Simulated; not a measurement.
# CH5BN2O: a spread of methods and bases

How do the results and run time of CH5BN2O respond when the settings are drawn wide?

Program: an electronic-structure code, Gaussian basis. Level of theory: the settings change from run to run. These are calculated values, not measurements.

## Step 1: The molecule

An earlier PBE0-D4 in a triple-zeta def2 set relaxation fixed the geometry.

SMILES `C=NB(N)O`, 10 atoms, charge 0, spin multiplicity 1.

Atoms are counted from 1 here; the program's logs count them from 0.

Bond lengths: C1–N2 1.252 Å, C1–H6 1.101 Å, C1–H7 1.096 Å, N2–B3 1.447 Å, B3–N4 1.412 Å, B3–O5 1.373 Å, N4–H8 1.004 Å, N4–H9 1.004 Å, O5–H10 0.958 Å. Angles: N2–C1–H6 124.1°, N2–C1–H7 120.5°, H6–C1–H7 115.5°, C1–N2–B3 127.6°, N2–B3–N4 119.3°, N2–B3–O5 117.0°, N4–B3–O5 123.6°, B3–N4–H8 121.4°, B3–N4–H9 124.3°, H8–N4–H9 113.8°, B3–O5–H10 113.9°.

## Step 2: B3LYP/def2-SVP

Options: charge +1, multiplicity 2, D3(BJ) with three-body dispersion, high accuracy, the search for lower states set to light.

Input file in.yaml:

```yaml
crystal:
  periodic: [false, false, false]
  atoms:
    - {symbol: C, position_ang: [-0.997567, 1.326073, -0.984468]}
    - {symbol: N, position_ang: [-0.284118, 0.298441, -1.032867]}
    - {symbol: B, position_ang: [0.499250, -0.282679, 0.036234]}
    - {symbol: N, position_ang: [-0.037229, -1.353775, 0.783786]}
    - {symbol: O, position_ang: [1.763667, 0.218408, 0.226751]}
    - {symbol: H, position_ang: [-1.134011, 1.940060, -0.081031]}
    - {symbol: H, position_ang: [-1.535107, 1.671788, -1.874470]}
    - {symbol: H, position_ang: [-0.943127, -1.733569, 0.577831]}
    - {symbol: H, position_ang: [0.473924, -1.874881, 1.472671]}
    - {symbol: H, position_ang: [2.277416, -0.260866, 0.878464]}
basis:
  gaussian: {orbitals: def2-SVP}
total_charge: 1
magnetization: {spin_polarized: true, initial_magnetization: 1}
hamiltonian: {xc: {name: B3LYP}, dispersion: d3bjatm}
accuracy: high
scf: {lower_state_search: light}
```

Command:

```console
$ dft run in.yaml --threads 2 --pin off --events-out ev --progress --plain --max-ram 4352MiB
```

Output:

```text
Functional definition: B3LYP
  name "B3LYP"
  cite "Stephens, Devlin, Chabalowski & Frisch, J. Phys. Chem. 98, 11623 (1994) doi:10.1021/j100096a001"
  cite "Becke, Phys. Rev. A 38, 3098 (1988) doi:10.1103/PhysRevA.38.3098"
  cite "Lee, Yang & Parr, Phys. Rev. B 37, 785 (1988) doi:10.1103/PhysRevB.37.785"
  cite "Vosko, Wilk & Nusair, Can. J. Phys. 58, 1200 (1980) doi:10.1139/p80-159"
  parameter a0 = 0.2
  parameter ax = 0.72
  parameter ac = 0.81
  exchange = (1 - a0 - ax)*slater_x + ax*b88_x + a0*exact_x
  correlation = (1 - ac)*vwn_rpa_c + ac*lyp_c
2282 factors; integrals over basis functions are off by at most 4.4e-9 eV
mean field evaluation 1: about -6792.1632 eV, gradient 6.8e1 eV
mean field evaluation 2: about -6740.9556 eV, gradient 1.1e2 eV
mean field evaluation 4: about -6809.5680 eV, gradient 1.1e1 eV
mean field evaluation 8: about -6810.2751 eV, gradient 1.3e0 eV
mean field evaluation 16: about -6810.5024 eV, gradient 1.6e-3 eV
mean field evaluation 32: about -6810.5024 eV, gradient 1.9e-7 eV
mean field -6810.50242262 eV, -250.2813477070 hartree, gradient 3.1e-8 eV, S^2 0.764816; 0 other end points of the search recorded, 0 dependent functions left out
reference -6810.50246120 eV, -250.2813491246 hartree; 19, 18 occupied and 76, 77 virtual orbitals, 2282 factors
Total energy: -6810.78910589 eV, -250.2918831227 hartree
```

Run time: 5.5 s. Hardware: 2 threads of AMD EPYC 9B14, shared host; peak memory 0.52 GiB.

⟨S²⟩ 0.765.

## Step 3: B3LYP/def2-TZVPP

This run has a grid of angular degree 23.

in.yaml, as its differences from that of step 2:

```diff
@@ -14,7 +14,4 @@
 basis:
-  gaussian: {orbitals: def2-SVP}
-total_charge: 1
-magnetization: {spin_polarized: true, initial_magnetization: 1}
-hamiltonian: {xc: {name: B3LYP}, dispersion: d3bjatm}
-accuracy: high
-scf: {lower_state_search: light}
+  gaussian: {orbitals: def2-TZVPP, final_grid: {core_spheres: 8, valence_spheres: 7, degree: 23}}
+hamiltonian: {xc: {name: B3LYP}}
+output: {forces: true}
```

Launched as before.

Output, cut to the lines that bear on the results:

```text
Functional definition: B3LYP
  name "B3LYP"
  cite "Stephens, Devlin, Chabalowski & Frisch, J. Phys. Chem. 98, 11623 (1994) doi:10.1021/j100096a001"
  cite "Becke, Phys. Rev. A 38, 3098 (1988) doi:10.1103/PhysRevA.38.3098"
  cite "Lee, Yang & Parr, Phys. Rev. B 37, 785 (1988) doi:10.1103/PhysRevB.37.785"
  cite "Vosko, Wilk & Nusair, Can. J. Phys. 58, 1200 (1980) doi:10.1139/p80-159"
[...]
1105 factors; their error is unknown
[...]
mean field -6827.49933599 eV, -250.9059727523 hartree, gradient 4.1e-5 eV, S^2 0.000000; 0 other end points of the search recorded, 0 dependent functions left out
[...]
reference -6827.49958207 eV, -250.9059817955 hartree; 19, 19 occupied and 206, 206 virtual orbitals, 1105 factors
Total energy: -6827.49958207 eV, -250.9059817955 hartree
Atom 0 at    -0.997567     1.326073    -0.984468 Å, force    -0.148896     0.187042    -0.058934 eV/Å
Atom 1 at    -0.284118     0.298441    -1.032867 Å, force     0.040707    -0.067679    -0.031908 eV/Å
Atom 2 at     0.499250    -0.282679     0.036234 Å, force    -0.075309    -0.027365    -0.071693 eV/Å
Atom 3 at    -0.037229    -1.353775     0.783786 Å, force    -0.033934    -0.072663     0.056070 eV/Å
Atom 4 at     1.763667     0.218408     0.226751 Å, force     0.145735     0.038632     0.042944 eV/Å
Atom 5 at    -1.134011     1.940060    -0.081031 Å, force    -0.002835    -0.020522    -0.054368 eV/Å
Atom 6 at    -1.535107     1.671788    -1.874470 Å, force     0.020108     0.002513     0.060762 eV/Å
Atom 7 at    -0.943127    -1.733569     0.577831 Å, force    -0.012918    -0.028250     0.014493 eV/Å
Atom 8 at     0.473924    -1.874881     1.472671 Å, force    -0.001417    -0.022058     0.019891 eV/Å
Atom 9 at     2.277416    -0.260866     0.878464 Å, force     0.068759     0.010348     0.022743 eV/Å
Dipole moment:    -0.143920    -0.218749     0.475536 e Å
```

Run time: 2.6 s. Hardware: 2 threads of AMD EPYC 9B14, shared host; peak memory 0.49 GiB.

Largest force 0.246 eV/Å, dipole 2.61 D.

## Step 4: BLYP/x2c-TZVPPall

Set apart from the defaults: multiplicity 3, density fitting with cc-pVTZ-jkfit.

in.yaml, as its differences from that of step 3:

```diff
@@ -14,4 +14,4 @@
 basis:
-  gaussian: {orbitals: def2-TZVPP, final_grid: {core_spheres: 8, valence_spheres: 7, degree: 23}}
-hamiltonian: {xc: {name: B3LYP}}
-output: {forces: true}
+  gaussian: {orbitals: x2c-TZVPPall, fitting: {mean_field: cc-pVTZ-jkfit}}
+magnetization: {spin_polarized: true, initial_magnetization: 2}
+hamiltonian: {xc: {name: BLYP}}
```

Same command.

Output, cut to the lines that bear on the results:

```text
Functional definition: BLYP
  name "BLYP"
  cite "Becke, Phys. Rev. A 38, 3098 (1988) doi:10.1103/PhysRevA.38.3098"
  cite "Lee, Yang & Parr, Phys. Rev. B 37, 785 (1988) doi:10.1103/PhysRevB.37.785"
[...]
545 factors; integrals over basis functions are off by at most 6.7e-1 eV
[...]
mean field -6825.27772817 eV, -250.8243301707 hartree, gradient 3.3e-5 eV, S^2 2.004461; 3 other end points of the search recorded, 0 dependent functions left out
reference -6825.27807967 eV, -250.8243430882 hartree; 20, 18 occupied and 205, 207 virtual orbitals, 545 factors
Total energy: -6825.27807967 eV, -250.8243430882 hartree
Relativity: scalar
```

It took 4.8 s on 2 threads of AMD EPYC 9B14, shared host.

⟨S²⟩ 2.004.

## Step 5: CAM-B3LYP/aug-cc-pVDZ

Options: unrestricted orbitals, atoms shaken by 0.03 Å, D3(BJ) with three-body dispersion.

Input file in.yaml:

```yaml
crystal:
  periodic: [false, false, false]
  atoms:
    - {symbol: C, position_ang: [-0.973456, 1.327197, -0.993425]}
    - {symbol: N, position_ang: [-0.290159, 0.291204, -1.023623]}
    - {symbol: B, position_ang: [0.502367, -0.255747, -0.005330]}
    - {symbol: N, position_ang: [-0.136796, -1.361343, 0.834688]}
    - {symbol: O, position_ang: [1.774058, 0.287002, 0.229469]}
    - {symbol: H, position_ang: [-1.156647, 1.919704, -0.080242]}
    - {symbol: H, position_ang: [-1.536306, 1.634133, -1.863855]}
    - {symbol: H, position_ang: [-0.907535, -1.775282, 0.528051]}
    - {symbol: H, position_ang: [0.481026, -1.846189, 1.458917]}
    - {symbol: H, position_ang: [2.314175, -0.257618, 0.908036]}
basis:
  gaussian: {orbitals: aug-cc-pVDZ}
magnetization: {spin_polarized: true, initial_magnetization: 0}
hamiltonian: {xc: {name: CAM-B3LYP}, dispersion: d3bjatm}
output: {forces: true}
```

The command is unchanged.

Output, cut to the lines that bear on the results:

```text
Functional definition: CAM-B3LYP
  name "CAM-B3LYP"
  cite "Yanai, Tew & Handy, Chem. Phys. Lett. 393, 51 (2004) doi:10.1016/j.cplett.2004.06.011"
  cite "Iikura, Tsuneda, Yanai & Hirao, J. Chem. Phys. 115, 3540 (2001) doi:10.1063/1.1383587"
  cite "Becke, Phys. Rev. A 38, 3098 (1988) doi:10.1103/PhysRevA.38.3098"
  cite "Lee, Yang & Parr, Phys. Rev. B 37, 785 (1988) doi:10.1103/PhysRevB.37.785"
  cite "Vosko, Wilk & Nusair, Can. J. Phys. 58, 1200 (1980) doi:10.1139/p80-159"
[...]
  # Exact exchange under (alpha + beta erf(omega r))/r, Becke's under what is left of 1/r.
[...]
1380 factors; their error is unknown
701 factors; integrals over basis functions are off by at most 7.8e-6 eV
[...]
mean field -6821.71069410 eV, -250.6932440865 hartree, gradient 2.0e-5 eV, S^2 0.000000; 0 other end points of the search recorded, 0 dependent functions left out
[...]
Atom 0 at    -0.973456     1.327197    -0.993425 Å, force    -1.055704     0.610741     0.467155 eV/Å
Atom 1 at    -0.290159     0.291204    -1.023623 Å, force     0.589427    -0.378602    -0.951616 eV/Å
Atom 2 at     0.502367    -0.255747    -0.005330 Å, force    -0.307349    -1.980147     2.636381 eV/Å
Atom 3 at    -0.136796    -1.361343     0.834688 Å, force     6.017816     4.887848    -0.194315 eV/Å
Atom 4 at     1.774058     0.287002     0.229469 Å, force     0.441782    -2.058273     1.554586 eV/Å
Atom 5 at    -1.156647     1.919704    -0.080242 Å, force     0.243507     0.132350     0.017217 eV/Å
Atom 6 at    -1.536306     1.634133    -1.863855 Å, force    -0.245321     0.306588    -0.576456 eV/Å
Atom 7 at    -0.907535    -1.775282     0.528051 Å, force    -3.996046    -2.432711    -1.437975 eV/Å
Atom 8 at     0.481026    -1.846189     1.458917 Å, force    -0.284581    -0.510677     0.210408 eV/Å
Atom 9 at     2.314175    -0.257618     0.908036 Å, force    -1.403529     1.422881    -1.725386 eV/Å
Dipole moment:    -0.093054    -0.142344     0.324513 e Å
```

It took 6.5 s on 2 threads of AMD EPYC 9B14, shared host; peak memory 0.62 GiB.

Largest force 7.755 eV/Å, dipole 1.76 D, ⟨S²⟩ 0.000.

## Step 6: CAM-B3LYP/cc-pVTZ-DK

Options: unrestricted orbitals, a grid of angular degree 47, D3(BJ) dispersion, high accuracy.

Input file in.yaml:

```yaml
crystal:
  periodic: [false, false, false]
  atoms:
    - {symbol: C, position_ang: [-0.997567, 1.326073, -0.984468]}
    - {symbol: N, position_ang: [-0.284118, 0.298441, -1.032867]}
    - {symbol: B, position_ang: [0.499250, -0.282679, 0.036234]}
    - {symbol: N, position_ang: [-0.037229, -1.353775, 0.783786]}
    - {symbol: O, position_ang: [1.763667, 0.218408, 0.226751]}
    - {symbol: H, position_ang: [-1.134011, 1.940060, -0.081031]}
    - {symbol: H, position_ang: [-1.535107, 1.671788, -1.874470]}
    - {symbol: H, position_ang: [-0.943127, -1.733569, 0.577831]}
    - {symbol: H, position_ang: [0.473924, -1.874881, 1.472671]}
    - {symbol: H, position_ang: [2.277416, -0.260866, 0.878464]}
basis:
  gaussian: {orbitals: cc-pVTZ-DK, final_grid: {core_spheres: 20, valence_spheres: 16, degree: 47}}
magnetization: {spin_polarized: true, initial_magnetization: 0}
hamiltonian: {xc: {name: CAM-B3LYP}, dispersion: d3bj}
accuracy: high
```

Launched as before.

Output, cut to the lines that bear on the results:

```text
Functional definition: CAM-B3LYP
  name "CAM-B3LYP"
  cite "Yanai, Tew & Handy, Chem. Phys. Lett. 393, 51 (2004) doi:10.1016/j.cplett.2004.06.011"
  cite "Iikura, Tsuneda, Yanai & Hirao, J. Chem. Phys. 115, 3540 (2001) doi:10.1063/1.1383587"
  cite "Becke, Phys. Rev. A 38, 3098 (1988) doi:10.1103/PhysRevA.38.3098"
  cite "Lee, Yang & Parr, Phys. Rev. B 37, 785 (1988) doi:10.1103/PhysRevB.37.785"
  cite "Vosko, Wilk & Nusair, Can. J. Phys. 58, 1200 (1980) doi:10.1139/p80-159"
[...]
  # Exact exchange under (alpha + beta erf(omega r))/r, Becke's under what is left of 1/r.
[...]
3940 factors; integrals over basis functions are off by at most 1.5e-8 eV
503 factors; integrals over basis functions are off by at most 2.3e-9 eV
[...]
mean field -6827.66445667 eV, -250.9120408255 hartree, gradient 5.8e-8 eV, S^2 0.000000; 0 other end points of the search recorded, 0 dependent functions left out
reference -6827.66447737 eV, -250.9120415860 hartree; 19, 19 occupied and 201, 201 virtual orbitals, 3940 factors
Total energy: -6827.79028996 eV, -250.9166651134 hartree
Relativity: scalar
```

Run time: 18 s. Hardware: 2 threads of AMD EPYC 9B14, shared host; peak memory 1.7 GiB.

⟨S²⟩ 0.000.

## Step 7: PBEsol/6-31++G**

Options: relativity set to scalar.

in.yaml, as its differences from that of step 6:

```diff
@@ -14,5 +14,3 @@
 basis:
-  gaussian: {orbitals: cc-pVTZ-DK, final_grid: {core_spheres: 20, valence_spheres: 16, degree: 47}}
-magnetization: {spin_polarized: true, initial_magnetization: 0}
-hamiltonian: {xc: {name: CAM-B3LYP}, dispersion: d3bj}
-accuracy: high
+  gaussian: {orbitals: "6-31++G**"}
+hamiltonian: {xc: {name: PBEsol}, pseudopotentials: {relativity: scalar}}
```

Launched as before.

Output:

```text
Functional definition: PBEsol
  name "PBEsol"
  cite "Perdew et al., Phys. Rev. Lett. 100, 136406 (2008) doi:10.1103/PhysRevLett.100.136406"
  cite "Perdew, Burke & Ernzerhof, Phys. Rev. Lett. 77, 3865 (1996) doi:10.1103/PhysRevLett.77.3865"
  parent pbesol
  exchange = pbesol_x
  correlation = pbesol_c
1231 factors; their error is unknown
mean field evaluation 1: about -6774.8488 eV, gradient 9.6e1 eV
mean field evaluation 2: about -6686.8847 eV, gradient 1.9e2 eV
mean field evaluation 4: about -6792.3847 eV, gradient 2.5e1 eV
mean field evaluation 8: about -6793.6510 eV, gradient 2.3e-1 eV
mean field evaluation 16: about -6793.5961 eV, gradient 5.7e-4 eV
mean field -6793.59614556 eV, -249.6600534844 hartree, gradient 1.9e-5 eV, S^2 0.000000; 0 other end points of the search recorded, 0 dependent functions left out
reference -6793.59623451 eV, -249.6600567533 hartree; 19, 19 occupied and 106, 106 virtual orbitals, 1231 factors
Total energy: -6793.59623451 eV, -249.6600567533 hartree
Relativity: scalar
```

Wall time 1.4 s (2 threads of AMD EPYC 9B14, shared host).

## Step 8: wPBEh/aug-cc-pVDZ

This run has atoms shaken by 0.15 Å, a grid of angular degree 47, high accuracy.

Input file in.yaml:

```yaml
crystal:
  periodic: [false, false, false]
  atoms:
    - {symbol: C, position_ang: [-1.042013, 1.500025, -1.300935]}
    - {symbol: N, position_ang: [-0.351114, 0.161358, -0.843531]}
    - {symbol: B, position_ang: [0.498254, -0.388721, 0.354873]}
    - {symbol: N, position_ang: [-0.093360, -1.106644, 0.631265]}
    - {symbol: O, position_ang: [1.778046, 0.212402, 0.264148]}
    - {symbol: H, position_ang: [-0.962194, 1.920728, -0.039358]}
    - {symbol: H, position_ang: [-1.433759, 1.824862, -1.984661]}
    - {symbol: H, position_ang: [-0.902311, -1.773272, 0.570732]}
    - {symbol: H, position_ang: [0.294719, -1.814379, 1.399025]}
    - {symbol: H, position_ang: [2.370747, -0.099964, 0.895690]}
basis:
  gaussian: {orbitals: aug-cc-pVDZ, final_grid: {core_spheres: 20, valence_spheres: 16, degree: 47}}
hamiltonian: {xc: {name: wPBEh}}
accuracy: high
```

The command is unchanged.

Output, cut to the lines that bear on the results:

```text
Functional definition: wPBEh
  name "wPBEh"
  cite "Heyd, Scuseria & Ernzerhof, J. Chem. Phys. 118, 8207 (2003) doi:10.1063/1.1564060"
  cite "Krukau, Vydrov, Izmaylov & Scuseria, J. Chem. Phys. 125, 224106 (2006) doi:10.1063/1.2404663"
  cite "Heyd & Scuseria, J. Chem. Phys. 120, 7274 (2004) doi:10.1063/1.1668634"
  cite "Ernzerhof & Perdew, J. Chem. Phys. 109, 3313 (1998) doi:10.1063/1.476928"
  cite "Perdew, Burke & Ernzerhof, Phys. Rev. Lett. 77, 3865 (1996) doi:10.1103/PhysRevLett.77.3865"
  parent pbe
[...]
3146 factors; integrals over basis functions are off by at most 3.4e-9 eV
162 factors; integrals over basis functions are off by at most 1.2e-9 eV
[...]
mean field -6801.06779988 eV, -249.9346317163 hartree, gradient 8.6e-8 eV, S^2 0.000000; 0 other end points of the search recorded, 0 dependent functions left out
reference -6801.06780869 eV, -249.9346320399 hartree; 19, 19 occupied and 141, 141 virtual orbitals, 3146 factors
Total energy: -6801.06780869 eV, -249.9346320399 hartree
```

Run time: 8 s. Hardware: 2 threads of AMD EPYC 9B14, shared host; peak memory 0.82 GiB.

## Step 9: B97M-V/aug-cc-pVTZ

Options: relativity set to scalar, the search for lower states set to full.

Input file in.yaml:

```yaml
crystal:
  periodic: [false, false, false]
  atoms:
    - {symbol: C, position_ang: [-0.997567, 1.326073, -0.984468]}
    - {symbol: N, position_ang: [-0.284118, 0.298441, -1.032867]}
    - {symbol: B, position_ang: [0.499250, -0.282679, 0.036234]}
    - {symbol: N, position_ang: [-0.037229, -1.353775, 0.783786]}
    - {symbol: O, position_ang: [1.763667, 0.218408, 0.226751]}
    - {symbol: H, position_ang: [-1.134011, 1.940060, -0.081031]}
    - {symbol: H, position_ang: [-1.535107, 1.671788, -1.874470]}
    - {symbol: H, position_ang: [-0.943127, -1.733569, 0.577831]}
    - {symbol: H, position_ang: [0.473924, -1.874881, 1.472671]}
    - {symbol: H, position_ang: [2.277416, -0.260866, 0.878464]}
basis:
  gaussian: {orbitals: aug-cc-pVTZ}
hamiltonian: {xc: {name: B97M-V}, pseudopotentials: {relativity: scalar}}
scf: {lower_state_search: full}
output: {forces: true}
```

Same command.

Output, cut to the lines that bear on the results:

```text
Functional definition: B97M-V
  name "B97M-V"
  cite "Mardirossian & Head-Gordon, J. Chem. Phys. 142, 074111 (2015) doi:10.1063/1.4907719"
  cite "Becke, J. Chem. Phys. 107, 8554 (1997) doi:10.1063/1.475007"
  cite "Vydrov & Van Voorhis, J. Chem. Phys. 133, 244103 (2010) doi:10.1063/1.3521275"
  # Of w^i u^j: cxij and so on, Table III.
[...]
  gx(w, u) = cx00 + cx01*u + cx02*u^2 + (cx10 + cx11*u)*w
  gss(w, u) = css00 + css02*u^2 + css10*w + (css32*w^3 + css42*w^4)*u^2
  gos(w, u) = cos00 + cos01*u + cos03*u^3 + cos10*w + cos32*w^3*u^2
[...]
      + integral(e_c_pw_mod_opposite_spin*gos(b97_w_opposite, b97_u_opposite)) + vv10(b, c)
1381 factors; their error is unknown
[...]
mean field -6829.61252811 eV, -250.9836311304 hartree, gradient 2.7e-5 eV, S^2 0.000000; 0 other end points of the search recorded, 0 dependent functions left out
[...]
Relativity: scalar
Atom 0 at    -0.997567     1.326073    -0.984468 Å, force    -0.031707     0.048129    -0.020526 eV/Å
Atom 1 at    -0.284118     0.298441    -1.032867 Å, force    -0.002031     0.042029     0.029996 eV/Å
Atom 2 at     0.499250    -0.282679     0.036234 Å, force    -0.032221    -0.001163     0.029527 eV/Å
Atom 3 at    -0.037229    -1.353775     0.783786 Å, force    -0.050117    -0.082989     0.028945 eV/Å
Atom 4 at     1.763667     0.218408     0.226751 Å, force     0.035078    -0.068908     0.071649 eV/Å
Atom 5 at    -1.134011     1.940060    -0.081031 Å, force     0.000142    -0.074882    -0.157323 eV/Å
Atom 6 at    -1.535107     1.671788    -1.874470 Å, force     0.100507    -0.056717     0.194887 eV/Å
Atom 7 at    -0.943127    -1.733569     0.577831 Å, force     0.217495     0.046852     0.083866 eV/Å
Atom 8 at     0.473924    -1.874881     1.472671 Å, force    -0.142762     0.088478    -0.159281 eV/Å
Atom 9 at     2.277416    -0.260866     0.878464 Å, force    -0.094383     0.059170    -0.101739 eV/Å
Dipole moment:    -0.135187    -0.209154     0.456058 e Å
```

It took 18 s on 2 threads of AMD EPYC 9B14, shared host; peak memory 0.78 GiB.

Largest force 0.238 eV/Å, dipole 2.50 D.

## Step 10: B2PLYP/cc-pVTZ

This run has a grid of angular degree 23, finite nuclei, high accuracy.

in.yaml, as its differences from that of step 9:

```diff
@@ -14,5 +14,4 @@
 basis:
-  gaussian: {orbitals: aug-cc-pVTZ}
-hamiltonian: {xc: {name: B97M-V}, pseudopotentials: {relativity: scalar}}
-scf: {lower_state_search: full}
-output: {forces: true}
+  gaussian: {orbitals: cc-pVTZ, final_grid: {core_spheres: 8, valence_spheres: 7, degree: 23}, nuclear_model: gaussian}
+hamiltonian: {xc: {name: B2PLYP}}
+accuracy: high
```

Same command.

Output, cut to the lines that bear on the results:

```text
Functional definition: B2PLYP
  name "B2PLYP"
  cite "Grimme, J. Chem. Phys. 124, 034108 (2006) doi:10.1063/1.2148954"
  cite "Becke, Phys. Rev. A 38, 3098 (1988) doi:10.1103/PhysRevA.38.3098"
  cite "Lee, Yang & Parr, Phys. Rev. B 37, 785 (1988) doi:10.1103/PhysRevB.37.785"
[...]
3947 factors; integrals over basis functions are off by at most 1.5e-8 eV
[...]
mean field -6813.68736315 eV, -250.3983921124 hartree, gradient 4.0e-8 eV, S^2 0.000000; 0 other end points of the search recorded, 0 dependent functions left out
5 core orbitals not correlated: weight in the atoms' cores, before any rotation towards them, 1.000 or more for the frozen orbitals, at most 0.000 for the correlated occupied ones
reference -6813.68739328 eV, -250.3983932197 hartree; 14, 14 occupied and 201, 201 virtual orbitals, 3947 factors
second order -29.82455964 eV of doubles, -0.00000000 eV of singles
Total energy: -6821.74002438 eV, -250.6943219544 hartree
```

Wall time 13 s (2 threads of AMD EPYC 9B14, shared host); peak memory 1.3 GiB.

## Step 11: The runs in one table

```csv
level,charge,multiplicity,geometry,functions,energy (eV),time
B3LYP/def2-SVP,1,2,relaxed,95,-6810.789,5.5 s
B3LYP/def2-TZVPP,0,1,relaxed,225,-6827.500,2.6 s
BLYP/x2c-TZVPPall,0,3,relaxed,225,-6825.278,4.8 s
CAM-B3LYP/aug-cc-pVDZ,0,1,shaken,160,-6821.836,6.5 s
CAM-B3LYP/cc-pVTZ-DK,0,1,relaxed,220,-6827.790,18 s
PBEsol/6-31++G**,0,1,relaxed,125,-6793.596,1.4 s
wPBEh/aug-cc-pVDZ,0,1,shaken,160,-6801.068,8 s
B97M-V/aug-cc-pVTZ,0,1,relaxed,345,-6829.613,18 s
B2PLYP/cc-pVTZ,0,1,relaxed,220,-6821.740,13 s
```

## Step 12: Summary of results

```
                                         quantity                       value
                                             runs                           9
                                         quickest     PBEsol/6-31++G**, 1.4 s
                                          slowest  CAM-B3LYP/cc-pVTZ-DK, 18 s
spread of total energies, same state and geometry                     36.0 eV
                  dipole, same state and geometry              2.50 to 2.61 D
```

In words: CAM-B3LYP/cc-pVTZ-DK took 13 times as long as PBEsol/6-31++G**. The jobs differ in tasks and options as well as level. Total energies at one charge and spin differ by 36 eV between levels, so only differences within one level mean anything. At the PBE0-D4/def2-TZVP geometry and in the same state, runs without warnings or point charges leave forces up to 0.25 eV/Å (B3LYP/def2-TZVPP), against 7.8 eV/Å where the atoms were moved.
